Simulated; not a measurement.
# TaSnO3: substituted relatives, part 3 of 4

What happens to the structure of TaSnO3 under Sn → Si; O → S? Each swap replaces an element on all its sites; cell and atoms are relaxed again.

DFT r2SCAN, scalar-relativistic, plane waves, PAW. The steps go on from the part before.

**8. Coarse relaxation (TaSnS3)**

input.yaml

```yaml
crystal:
  lattice:
    - [4.6276600275, 0.0, 0.0]
    - [0.0, 4.6276600275, 0.0]
    - [0.0, 0.0, 4.6276600275]
  atoms:
    - { symbol: Ta, position: [0.5, 0.5, 0.5] }
    - { symbol: Sn, position: [0.0, 0.0, 0.0] }
    - { symbol: S, position: [0.0, 0.5, 0.5] }
    - { symbol: S, position: [0.5, 0.0, 0.5] }
    - { symbol: S, position: [0.5, 0.5, 0.0] }
basis:
  ecutwfc: 500
kpoints:
  mp_grid: { grid: [4, 4, 4] }
hamiltonian:
  xc: r2scan
scf:
  occupations: { method: gaussian, width: 0.1 }
output:
  forces: true
  stress: true
  eigenvalues: true
relax:
  adjacent_minimum: "off"
  f_tol: 0.05
  max_steps: 60
  cell: { stress_tol: 0.5 }
```

Run with:

```bash
$ dft run input.yaml --threads 1 --pin off --max-ram 2560MiB --backend cpu --events-out ev --progress --plain --runs-dir out
```

The program printed:

```text
Warning: RAYON_NUM_THREADS=1 ignored (pool sized by the plan → 1); use --threads N
Engine: dft, aarch64-unknown-linux-gnu
Pseudopotentials: kind: paw
Pseudopotential: Ta, paw, valence charge 13, recommended cutoff 500 eV (meta_gga), Ta.paw
Pseudopotential: Sn, paw, valence charge 14, recommended cutoff 500 eV (meta_gga), Sn.paw
Pseudopotential: S, paw, valence charge 6, recommended cutoff 500 eV (meta_gga), S.paw
Functional definition: r2SCAN
  parameter k0 = 0.174
  parameter k1 = 0.065
  parameter a1 = 4.9479
  exchange = r2scan_x(k0 = k0, k1 = k1, a1 = a1)
  correlation = r2scan_c
Crystal: 5 atoms, lattice volume = 99.102 Å³
Basis set: ecut = 500 eV, 2517 PW (Γ), exchange–correlation on 144×144×144 points (64 copies of the dense FFT grid, shifted against one another)
Bands: 28, of which v1, the nominal top of the filled ones, is band 23 counted from 1 (22 counted from 0)
Symmetry: 48 space group operations
Space group: Pm-3m (ITA 221), of the structure as read, at distance tolerance 4.6e-5 Å
k-points: 10 of 64
Non-local potential: Ta, projectors of the file, l = 0: 3, l = 1: 2, l = 2: 2, l = 3: 1
Non-local potential: Sn, projectors of the file, l = 0: 2, l = 1: 2, l = 2: 2, l = 3: 2
Non-local potential: S, projectors of the file, l = 0: 2, l = 1: 2, l = 2: 2
PAW form: soft (Blöchl's): semilocal exchange-correlation on the pseudo side does not see the compensation charge
PAW frozen core: Ta, regenerated for the run's functional (the file was generated under x = pbe(κ = 0.804, μ = 0.2195149727645171), c = pbe(β = 0.06672455060314922))
PAW frozen core: Sn, regenerated for the run's functional (the file was generated under x = pbe(κ = 0.804, μ = 0.2195149727645171), c = pbe(β = 0.06672455060314922))
PAW frozen core: S, regenerated for the run's functional (the file was generated under x = pbe(κ = 0.804, μ = 0.2195149727645171), c = pbe(β = 0.06672455060314922))
PAW one-centre angular grid: Ta, 590 points (default); XC on 160 Gauss nodes
PAW one-centre angular grid: Sn, 590 points (default); XC on 249 of its mesh's 2787 points in the sphere
PAW one-centre angular grid: S, 302 points (default); XC on 160 Gauss nodes
Initial density: superposition of atomic densities (neutral atoms: chi_scale 0, normalization atom), corrected by the library's trained network
Initial wavefunctions: pseudopotential atomic-orbital guess
Functional: x = r2scan, c = r2scan; τ floored in thin density (d = 2e-4 eV/Å³)
SCF iter   1: F=—  HF=-18702.479858 eV  |F-HF|=—  |Δ(HF+E_count)|=         —  Δρ=6.18e-3  dr2=4.28e-2  dr2_τ=5.17e-2  ethr=1.77e-3  ⟨swp⟩=6.3  Hψ=1306  notcnv=0
preconditioner: auto → Resta (q_TF=auto, 2.392 Å⁻¹)  ε∞=6.1  [insulator: Δε(μ)=0.208 eV  Ē_g=8.558 eV  σ=0.100 eV  W_gap=0.54  n_scr=26 (ndim 8)  ℏωp=19.4 eV  f_vac=0.000  D(μ)=2.50/eV (n_scr^D=18)  ε∞_Penn≈6.1]
SCF iter   2: F=—  HF=-18702.555610 eV  |F-HF|=—  |Δ(HF+E_count)|=   7.58e-2  Δρ=3.46e-3  dr2=7.96e-3  dr2_τ=1.25e-3  ethr=9.51e-5  ⟨swp⟩=2.0  Hψ=621  notcnv=0  defer=6
SCF iter   3: F=—  HF=-18702.557314 eV  |F-HF|=—  |Δ(HF+E_count)|=   1.70e-3  Δρ=8.44e-4  dr2=3.45e-4  dr2_τ=5.54e-5  ethr=1.77e-5  ⟨swp⟩=2.3  Hψ=404  notcnv=0  defer=6
SCF iter   4: F=—  HF=-18702.557500 eV  |F-HF|=—  |Δ(HF+E_count)|=   1.86e-4  Δρ=1.63e-4  dr2=2.59e-5  dr2_τ=3.21e-6  ethr=7.66e-7  ⟨swp⟩=2.9  Hψ=511  notcnv=0  defer=6
SCF iter   5: F=—  HF=-18702.557505 eV  |F-HF|=—  |Δ(HF+E_count)|=   4.62e-6  Δρ=4.50e-5  dr2=1.15e-6  dr2_τ=1.03e-7  ethr=5.75e-8  ⟨swp⟩=2.1  Hψ=411  notcnv=0  defer=6
SCF iter   6: F=-18702.557506 eV  HF=-18702.557506 eV  |F-HF|=2.33e-8  |Δ(HF+E_count)|=   1.64e-6  Δρ=7.41e-6  dr2=4.87e-8  dr2_τ=3.58e-9  ethr=2.22e-10  ⟨swp⟩=8.7  Hψ=1420  notcnv=0
SCF 1 converged in 6 iterations: F = -18702.557506 eV  dr2 = 4.87e-8
relax step   1: F+E_penalty+E_count = -18702.55750648 eV  Δ(F+E_penalty+E_count) = +0.000e0 eV  max|allowed force component| = 1.407e-29 eV/Å  Δτ_max = 0.0000 Å  P = +14.151 GPa  Ω = 99.102 Å³  (6 SCF iters, dr2 threshold 1.00e-7 eV, accepted)
Crystal: 5 atoms, lattice volume = 113.686 Å³
Basis set: ecut = 500 eV, 2945 PW (Γ), exchange–correlation on 144×144×144 points (64 copies of the dense FFT grid, shifted against one another)
Initial density: handed on by an earlier stage of this run
Initial wavefunctions: those handed on with the density
iter 1 solved again at ethr=1.36e-3 eV; its pass at ethr=3.10e-3 eV (dr2=6.13e-1 eV) is discarded
SCF iter   1: F=—  HF=-18702.490140 eV  |F-HF|=—  |Δ(HF+E_count)|=         —  Δρ=1.33e-2  dr2=6.11e-1  dr2_τ=4.61e-1  ethr=1.36e-3  ⟨swp⟩=1.0  Hψ=1802  notcnv=0
preconditioner: auto → Resta (q_TF=auto, 2.338 Å⁻¹)  ε∞=6.3  [insulator: Δε(μ)=0.228 eV  Ē_g=7.874 eV  σ=0.100 eV  W_gap=0.50  n_scr=26 (ndim 8)  ℏωp=18.1 eV  f_vac=0.001  D(μ)=2.18/eV (n_scr^D=18)  ε∞_Penn≈6.3]
SCF iter   2: F=—  HF=-18703.013019 eV  |F-HF|=—  |Δ(HF+E_count)|=   5.23e-1  Δρ=5.79e-3  dr2=5.40e-2  dr2_τ=1.92e-2  ethr=1.36e-3  ⟨swp⟩=2.8  Hψ=524  notcnv=0
preconditioner: auto → Kerker (q_TF=auto, 2.338 Å⁻¹)  [metal: Δε(μ)=0.076 eV  Ē_g=7.763 eV  σ=0.100 eV  W_gap=0.41  n_scr=26 (ndim 8)  ℏωp=18.1 eV  f_vac=0.001  D(μ)=2.69/eV (n_scr^D=18)]
SCF iter   3: F=—  HF=-18703.007158 eV  |F-HF|=—  |Δ(HF+E_count)|=   5.86e-3  Δρ=3.11e-3  dr2=1.99e-2  dr2_τ=3.21e-4  ethr=1.20e-4  ⟨swp⟩=1.8  Hψ=374  notcnv=0  defer=1
SCF iter   4: F=—  HF=-18703.004012 eV  |F-HF|=—  |Δ(HF+E_count)|=   3.15e-3  Δρ=1.36e-3  dr2=3.02e-3  dr2_τ=1.90e-5  ethr=4.41e-5  ⟨swp⟩=2.0  Hψ=347  notcnv=0  defer=4
SCF iter   5: F=—  HF=-18703.003536 eV  |F-HF|=—  |Δ(HF+E_count)|=   4.76e-4  Δρ=3.89e-4  dr2=2.81e-4  dr2_τ=3.92e-6  ethr=6.71e-6  ⟨swp⟩=2.5  Hψ=410  notcnv=0  defer=4
SCF iter   6: F=—  HF=-18703.003509 eV  |F-HF|=—  |Δ(HF+E_count)|=   2.68e-5  Δρ=7.40e-5  dr2=1.09e-5  dr2_τ=4.29e-7  ethr=6.24e-7  ⟨swp⟩=2.7  Hψ=461  notcnv=0  defer=4
SCF iter   7: F=-18703.003508 eV  HF=-18703.003508 eV  |F-HF|=6.21e-8  |Δ(HF+E_count)|=   1.17e-6  Δρ=1.44e-5  dr2=2.55e-7  dr2_τ=9.44e-9  ethr=1.11e-9  ⟨swp⟩=6.8  Hψ=1468  notcnv=0
SCF 2 converged in 7 iterations: F = -18703.003508 eV  dr2 = 2.55e-7
relax step   2: F+E_penalty+E_count = -18703.00350772 eV  Δ(F+E_penalty+E_count) = -4.460e-1 eV  max|allowed force component| = 4.589e-30 eV/Å  Δτ_max = 0.0000 Å  P = -2.406 GPa  Ω = 113.686 Å³  energy of the carried Pulay correction = -1.952e-3 eV  (7 SCF iters, dr2 threshold 5.00e-7 eV, accepted)
Crystal: 5 atoms, lattice volume = 111.307 Å³
Basis set: ecut = 500 eV, 2801 PW (Γ), exchange–correlation on 144×144×144 points (64 copies of the dense FFT grid, shifted against one another)
iter 1 solved again at ethr=2.91e-5 eV; its pass at ethr=3.10e-3 eV (dr2=1.31e-2 eV) is discarded
SCF iter   1: F=—  HF=-18703.010583 eV  |F-HF|=—  |Δ(HF+E_count)|=         —  Δρ=2.01e-3  dr2=1.34e-2  dr2_τ=9.79e-3  ethr=2.91e-5  ⟨swp⟩=1.0  Hψ=1479  notcnv=0
preconditioner: auto → Resta (q_TF=auto, 2.346 Å⁻¹)  ε∞=6.4  [insulator: Δε(μ)=0.127 eV  Ē_g=7.905 eV  σ=0.100 eV  W_gap=0.58  n_scr=26 (ndim 8)  ℏωp=18.3 eV  f_vac=0.000  D(μ)=2.79/eV (n_scr^D=18)  ε∞_Penn≈6.4]
SCF iter   2: F=—  HF=-18703.025310 eV  |F-HF|=—  |Δ(HF+E_count)|=   1.47e-2  Δρ=9.24e-4  dr2=1.28e-3  dr2_τ=5.33e-4  ethr=2.91e-5  ⟨swp⟩=2.0  Hψ=406  notcnv=0
preconditioner: auto → Kerker (q_TF=auto, 2.346 Å⁻¹)  [metal: Δε(μ)=0.088 eV  Ē_g=7.928 eV  σ=0.100 eV  W_gap=0.46  n_scr=26 (ndim 8)  ℏωp=18.3 eV  f_vac=0.000  D(μ)=2.87/eV (n_scr^D=18)]
SCF iter   3: F=—  HF=-18703.025188 eV  |F-HF|=—  |Δ(HF+E_count)|=   1.23e-4  Δρ=4.95e-4  dr2=4.26e-4  dr2_τ=4.23e-6  ethr=2.84e-6  ⟨swp⟩=2.0  Hψ=342  notcnv=0
SCF iter   4: F=—  HF=-18703.025118 eV  |F-HF|=—  |Δ(HF+E_count)|=   6.95e-5  Δρ=1.15e-4  dr2=2.14e-5  dr2_τ=1.41e-6  ethr=9.46e-7  ⟨swp⟩=2.0  Hψ=414  notcnv=0
SCF iter   5: F=—  HF=-18703.025116 eV  |F-HF|=—  |Δ(HF+E_count)|=   1.68e-6  Δρ=5.30e-5  dr2=4.84e-6  dr2_τ=6.38e-8  ethr=4.76e-8  ⟨swp⟩=2.4  Hψ=428  notcnv=0
SCF iter   6: F=-18703.025116 eV  HF=-18703.025117 eV  |F-HF|=1.18e-7  |Δ(HF+E_count)|=   1.02e-7  Δρ=1.26e-5  dr2=3.38e-7  dr2_τ=5.94e-9  ethr=1.11e-9  ⟨swp⟩=3.9  Hψ=1136  notcnv=0
SCF 3 converged in 6 iterations: F = -18703.025116 eV  dr2 = 3.38e-7
relax step   3: F+E_penalty+E_count = -18703.02511646 eV  Δ(F+E_penalty+E_count) = -2.161e-2 eV  max|allowed force component| = 4.286e-30 eV/Å  Δτ_max = 0.0000 Å  P = -0.425 GPa  Ω = 111.307 Å³  energy of the carried Pulay correction = -1.652e-3 eV  (6 SCF iters, dr2 threshold 5.00e-7 eV, accepted)
Initial wavefunctions: pseudopotential atomic-orbital guess (no wavefunctions were taken with the density)
iter 1 solved again at ethr=1.34e-7 eV; its pass at ethr=3.10e-3 eV (dr2=6.04e-5 eV) is discarded
SCF iter   1: F=—  HF=-18703.027097 eV  |F-HF|=—  |Δ(HF+E_count)|=         —  Δρ=1.45e-4  dr2=2.50e-6  dr2_τ=2.01e-5  ethr=1.34e-7  ⟨swp⟩=3.4  Hψ=2027  notcnv=0
preconditioner: auto → Kerker (q_TF=auto, 2.346 Å⁻¹)  [metal: Δε(μ)=0.089 eV  Ē_g=7.917 eV  σ=0.100 eV  W_gap=0.46  n_scr=26 (ndim 8)  ℏωp=18.3 eV  f_vac=0.000  D(μ)=2.84/eV (n_scr^D=18)]
SCF iter   2: F=—  HF=-18703.027130 eV  |F-HF|=—  |Δ(HF+E_count)|=   3.37e-5  Δρ=7.62e-5  dr2=8.28e-7  dr2_τ=1.17e-6  ethr=5.56e-9  ⟨swp⟩=2.1  Hψ=414  notcnv=0
SCF iter   3: F=—  HF=-18703.027140 eV  |F-HF|=—  |Δ(HF+E_count)|=   9.79e-6  Δρ=4.47e-6  dr2=3.82e-8  dr2_τ=7.60e-9  ethr=1.84e-9  ⟨swp⟩=2.0  Hψ=499  notcnv=0
SCF iter   4: F=—  HF=-18703.027140 eV  |F-HF|=—  |Δ(HF+E_count)|=   1.25e-8  Δρ=2.17e-6  dr2=8.04e-9  dr2_τ=1.04e-9  ethr=1.11e-11  ⟨swp⟩=5.5  Hψ=1117  notcnv=0
SCF iter   5: F=-18703.027140 eV  HF=-18703.027140 eV  |F-HF|=1.46e-11  |Δ(HF+E_count)|=   2.70e-9  Δρ=8.12e-7  dr2=1.10e-9  dr2_τ=1.37e-10  ethr=1.11e-11  ⟨swp⟩=4.7  Hψ=938  notcnv=0
SCF 4 converged in 5 iterations: F = -18703.027140 eV  dr2 = 1.10e-9
relax step   4: F+E_penalty+E_count = -18703.02714028 eV  Δ(F+E_penalty+E_count) = -2.024e-3 eV  max|allowed force component| = 1.056e-29 eV/Å  Δτ_max = 0.0000 Å  P = -0.416 GPa  Ω = 111.307 Å³  stress off target by 4.16e-1 GPa  SCF on the basis re-selected at this cell (its energy is not comparable with the rows above)  (5 SCF iters)
basis re-selected at this cell: Δ(F+E_penalty+E_count) = -2.024e-3 eV, ΔP = +0.009 GPa vs the last step (what re-selecting the basis moved, of the pressure what is left beyond the Pulay correction that the steps carried, after the strain that the cell walked since its last selection, with what the two solves' SCF thresholds leave and, on support functions, any second-order correction that the steps lacked; it is no measure of the basis error at this ecutwfc). This SCF's stress stands 4.16e-1 GPa from its target on what of the cell is left free (relax.cell.stress_tol is 5.00e-1 GPa) and its largest allowed force component is 1.06e-29 eV/Å (relax.f_tol is 5.00e-2 eV/Å): within both
SCF converged after 5 iterations
Free energy (F): -18703.027140 eV
Harris-Foulkes:  -18703.027140 eV  (|F-HF|=1.46e-11)
Internal energy: -18703.012947 eV  (E = F + TS)
E sigma→0 (E₀):  -18703.020043 eV
Entropy (-TS):   -0.014194 eV (-2.839 meV/atom)
Fermi energy:    9.585127 eV
--- Per-component energies (eV) ---
  E_band       = -352.108926
  E_kinetic    = 869.720573
  E_local      = -2256.200599  (includes V_loc(G=0)·N_el)
  E_nonlocal   = 64.867626
  E_hartree    = 1019.106837
  E_xc         = -854.648067
  E_vxc        = -608.852050  (∫ρ·V_xc dr)
  E_paw        = -14404.948703  (= ΣΔE_a)
  E_vpaw       = -490.380666  (= ΣTr[D̂ρ^β])
  E_aug_tail   = 0.000082  (compensation charges beyond the density's cutoff)
  E_vtau       = 30.523463  (kinetic-family band-sum trace: ∫τ·v_τ [+ j·A + Jᵃ·Aᵃ] dr)
  E_ewald      = -3140.560434
  E_core_change = -0.350261  (= ΣΔE_core)
  E_smearing   = -0.014194  (= −TS)
  E_closure    = -0.000000  (closes the sum)
  Σ components = -18703.027140   (vs F -18703.027140, Δ=0.00e0)
--- Forces (eV/Å), atoms counted from 1 ---
  atom   1  Ta    -0.00000000     0.00000000    -0.00000000
  atom   2  Sn     0.00000000     0.00000000    -0.00000000
  atom   3  S      0.00000000    -0.00000000    -0.00000000
  atom   4  S      0.00000000    -0.00000000     0.00000000
  atom   5  S     -0.00000000    -0.00000000     0.00000000
  max |Σ_I F_I| component: 5.06e-30 eV/Å
--- Stress (GPa, compression-positive) ---
       -0.416071      -0.000000      -0.000000
       -0.000000      -0.416071      -0.000000
       -0.000000      -0.000000      -0.416071
  P = ⅓ Tr σ = -0.4161 GPa (-4.161 kbar)
--- Band table (eV; the first three rows and the last of 10) ---
  k-point 0: bands = ["-62.0782", "-27.9249", "-27.9249", "-27.9249", "-14.1000", "-14.1000", "-14.0953", "-14.0953", "-14.0953", "-5.9741", "-4.3259", "-4.3259", "2.4890", "4.0327", "4.0327", "4.0327", "6.9271", "6.9271", "6.9271", "7.3313", "7.3313", "7.3313", "8.1864", "8.1864", "8.1864", "10.7327", "10.7327", "12.3249"]
  k-point 1: bands = ["-62.0782", "-27.9298", "-27.9248", "-27.9248", "-14.0998", "-14.0986", "-14.0958", "-14.0958", "-14.0952", "-5.7248", "-4.3137", "-4.3027", "1.9442", "3.8614", "4.2287", "4.2287", "5.8684", "5.8684", "6.6355", "6.6524", "7.2914", "7.2914", "8.2209", "9.7734", "9.7734", "10.6181", "10.7733", "11.6609"]
  k-point 2: bands = ["-62.0781", "-27.9347", "-27.9247", "-27.9247", "-14.0996", "-14.0971", "-14.0963", "-14.0963", "-14.0952", "-5.4261", "-4.3145", "-4.3014", "1.8003", "2.8006", "4.8172", "4.8172", "4.8292", "4.8292", "6.4114", "7.3437", "7.4038", "7.4038", "8.2562", "9.3731", "10.6594", "10.6594", "10.8016", "11.4800"]
  k-point 9: bands = ["-62.0780", "-27.9342", "-27.9342", "-27.9342", "-14.0979", "-14.0979", "-14.0979", "-14.0953", "-14.0953", "-4.1048", "-4.1048", "-4.1048", "1.5267", "2.1828", "3.0719", "3.0719", "3.0719", "3.3560", "3.3560", "8.3763", "8.3763", "8.3763", "10.5705", "10.5705", "10.5705", "13.6376", "13.6376", "13.6376"]
--- Relaxed structure (3 steps of the walk, 3 accepted, 1 SCFs on fresh bases) ---
  F+E_penalty+E_count = -18703.02714028 eV   max|allowed force component| = 1.056e-29 eV/Å   (the final SCF, on the basis selected at the relaxed cell)
  cell:  # Å, volume = 111.3066 Å³
    - [4.8103157310694655, -1.4103424488585695e-33, -2.4395112628904986e-33]
    - [-1.4103424488585695e-33, 4.8103157310694655, 0.0]
    - [-2.4395112628904986e-33, 0.0, 4.8103157310694655]
  atoms:
    - { symbol: Ta, position: [0.5, 0.5, 0.5] }
    - { symbol: Sn, position: [4.439231192016031e-35, -1.5931811162756194e-35, -1.9421636465076362e-35] }
    - { symbol: S, position: [-1.1098077980074083e-35, 0.5, 0.5] }
    - { symbol: S, position: [0.5, 1.1271485448484577e-35, 0.5] }
    - { symbol: S, position: [0.5, 0.5, 3.1213344318891046e-36] }
```

Wall time 24 s (1 thread of Arm Neoverse V1, shared host); peak memory 0.58 GiB.

Step by step:

| step | E - E(step 1) (eV/cell) | largest force component (eV/Å) | pressure (GPa) | volume (Å³) |
| --- | --- | --- | --- | --- |
| 1 | 0.0000 | 0.0000 | 14.15 | 99.10 |
| 2 | -0.4460 | 0.0000 | -2.41 | 113.69 |
| 3 | -0.4676 | 0.0000 | -0.43 | 111.31 |
| 4 | -0.4696 | 0.0000 | -0.42 | 111.31 |

Step 1 is the start. Step 4 repeats the geometry before it on a plane-wave basis chosen anew for that cell, so its energy need not be comparable with the rows above.

|  | before | after | change |
| --- | --- | --- | --- |
| a (Å) | 4.628 | 4.810 | +3.9 % |
| b (Å) | 4.628 | 4.810 | +3.9 % |
| c (Å) | 4.628 | 4.810 | +3.9 % |
| volume (Å³/atom) | 19.82 | 22.26 | +12.3 % |
| shortest distance (Å) | 2.314 | 2.405 | +3.9 % |
| space group (0.01 Å) | Pm-3m | Pm-3m | same |

Forces and stress were held to the start's 48 operations: a distortion of lower symmetry was not tested.

(Continued in part 4 of 4.)
